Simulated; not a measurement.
**NaGeH (singlet): inputs that go wrong at angle Na2–Ge1–H3 = 87.9°**

3 inputs are run for NaGeH (singlet) as typed; the log has to tell whether the result can be used and what must change.

The runs use an electronic-structure code, Gaussian basis; the settings change from run to run.

28 further runs of the same task are left out: 16 for a known fault of the program, 10 that didn't finish, 2 set aside as unsound or not needed. Runs told in other sessions of the task aren't counted.

## (1) The geometry

The geometry derives from a PBE0/def2-TZVP stationary point (not a proven minimum). One angle is set to the value named; bond lengths are kept. No spin-orbit coupling is included. The filled d shell of Ge may be among the frozen orbitals whatever the setting's name suggests.

3 atoms, charge 0, spin multiplicity 1.

Atoms are counted from 1 here; the program's logs count them from 0.

Bond lengths: Ge1–H3 1.609 Å.

Coordinates:

```xyz
3
GeHNa
Ge    0.0000   -0.0143    0.6887
Na    0.0000   -0.0247   -2.2033
H     0.0000    1.5934    0.6239
```

## (2) Attempt 1

Input file in.yaml:

```yaml
crystal:
  periodic: [false, false, false]
  atoms:
    - {symbol: Ge, position_ang: [0.000000, -0.014299, 0.688675]}
    - {symbol: Na, position_ang: [0.000000, -0.024680, -2.203337]}
    - {symbol: H, position_ang: [0.000000, 1.593421, 0.623943]}
basis:
  gaussian: {orbitals: STO-3G}
magnetization: {spin_polarized: false}
correlation: {method: mp2, frozen_orbitals: {Ge: 20}}
```

Command:

```
> dft run in.yaml --threads 1 --pin off --events-out ev --progress --plain --max-ram 2393MiB
```

What it wrote:

```text
Functional definition: HF
  name "HF"
  cite "Fock, Z. Phys. 61, 126 (1930) doi:10.1007/BF01340294"
  parent pbe
  exchange = exact_x
  correlation = 0
Error: "frozen_orbitals" has no count for Na
```

Wall time 0.03 s (1 thread of Arm Neoverse V1, shared host).

**Diagnosis.** The run was refused. The frozen-orbital counts are incomplete or too large. To mend it, leave frozen_orbitals out, or give each element a count that its core has.

## (3) Attempt 2

Input file in.yaml:

```yaml
crystal:
  periodic: [false, false, false]
  atoms:
    - {symbol: Ge, position_ang: [0.000000, -0.014299, 0.688675]}
    - {symbol: Na, position_ang: [0.000000, -0.024680, -2.203337]}
    - {symbol: H, position_ang: [0.000000, 1.593421, 0.623943]}
basis:
  gaussian: {orbitals: 6-31G}
magnetization: {spin_polarized: false, initial_magnetization: 1}
correlation: {active_space: {window: {electrons: 2, orbitals: 5}}}
```

The command is unchanged.

What it wrote:

```text
Error: a molecule whose nuclei and cores have a total charge of 44 cannot have a net charge of 0 together with 1 unpaired electrons
```

Wall time 0.03 s (1 thread of Arm Neoverse V1, shared host).

Diagnosis: The run was refused. The number of unpaired electrons doesn't fit the electron count. Fix: make charge and initial_magnetization agree.

## (4) Attempt 3

Input file in.yaml:

```yaml
crystal:
  periodic: [false, false, false]
  atoms:
    - {symbol: Ge, position_ang: [0.000000, -0.014299, 0.688675]}
    - {symbol: Na, position_ang: [0.000000, -0.024680, -2.203337]}
    - {symbol: H, position_ang: [0.000000, 1.593421, 0.623943]}
basis:
  gaussian: {orbitals: cc-pVTZ}
magnetization: {spin_polarized: false, initial_magnetization: 6}
hamiltonian: {xc: {name: B3LYP}}
correlation: {method: ccsd, electrons: outside_noble_gas}
accuracy: high
scf: {lower_state_search: off}
output: {forces: true}
```

Launched as before.

What it wrote, cut to the lines that bear on the results:

```text
Functional definition: B3LYP
  name "B3LYP"
  cite "Stephens, Devlin, Chabalowski & Frisch, J. Phys. Chem. 98, 11623 (1994) doi:10.1021/j100096a001"
  cite "Becke, Phys. Rev. A 38, 3098 (1988) doi:10.1103/PhysRevA.38.3098"
  cite "Lee, Yang & Parr, Phys. Rev. B 37, 785 (1988) doi:10.1103/PhysRevB.37.785"
  cite "Vosko, Wilk & Nusair, Can. J. Phys. 58, 1200 (1980) doi:10.1139/p80-159"
[...]
1323 factors; integrals over basis functions are off by at most 4.3e-9 eV
[...]
mean field -60937.96374935 eV, -2239.4288625531 hartree, gradient 9.7e-8 eV, S^2 12.000000; 0 other end points of the search recorded, 0 dependent functions left out
19 core orbitals not correlated: weight in the atoms' cores, before any rotation towards them, 0.999 or more for the frozen orbitals, at most 0.000 for the correlated occupied ones
reference -60882.81366527 eV, -2237.4021343453 hartree; 6, 0 occupied and 66, 72 virtual orbitals, 1323 factors
second order -0.72452085 eV of doubles, -0.09252677 eV of singles
cycle   1  -0.98923456 eV  change   -1.7e-1 eV  update   3.8e-2
[...]
cycle  22  -1.05368736 eV  change   5.2e-11 eV  update  5.5e-10
[...]
Total energy: -60883.86735263 eV, -2237.4408566417 hartree
Atom 0 at     0.000000    -0.014299     0.688675 Å, force    -0.000000    -8.450799     1.212229 eV/Å
Atom 1 at     0.000000    -0.024680    -2.203337 Å, force    -0.000000    -0.074779    -0.997040 eV/Å
Atom 2 at     0.000000     1.593421     0.623943 Å, force    -0.000000     8.525578    -0.215190 eV/Å
Dipole moment:     0.000000     0.121484     0.696686 e Å
Checks for a lower state left out: starts, cluster_reference, orbital_swaps, neighbouring_geometries, increment
```

It took 75 s on 1 thread of Arm Neoverse V1, shared host; peak memory 0.75 GiB.

**Diagnosis.** The run converged, which proves nothing about the input. Far too many unpaired electrons are asked for. Its energy belongs to the state of multiplicity 7, not to the singlet that was meant. To mend it, set initial_magnetization to that of the wanted state.

## (5) How the runs ended

```
attempt              level      ended                                                            cause    time
      1  MP2 on RHF/STO-3G    refused            the frozen-orbital counts are incomplete or too large  0.03 s
      2  CASSCF(2,5)/6-31G    refused  the number of unpaired electrons doesn't fit the electron count  0.03 s
      3       CCSD/cc-pVTZ  converged                    far too many unpaired electrons are asked for    75 s
```

2 refused, 1 converged. The input that converges on a wrong geometry or spin is the dangerous one: no error points at it, so geometry and ⟨S²⟩ have to be checked.
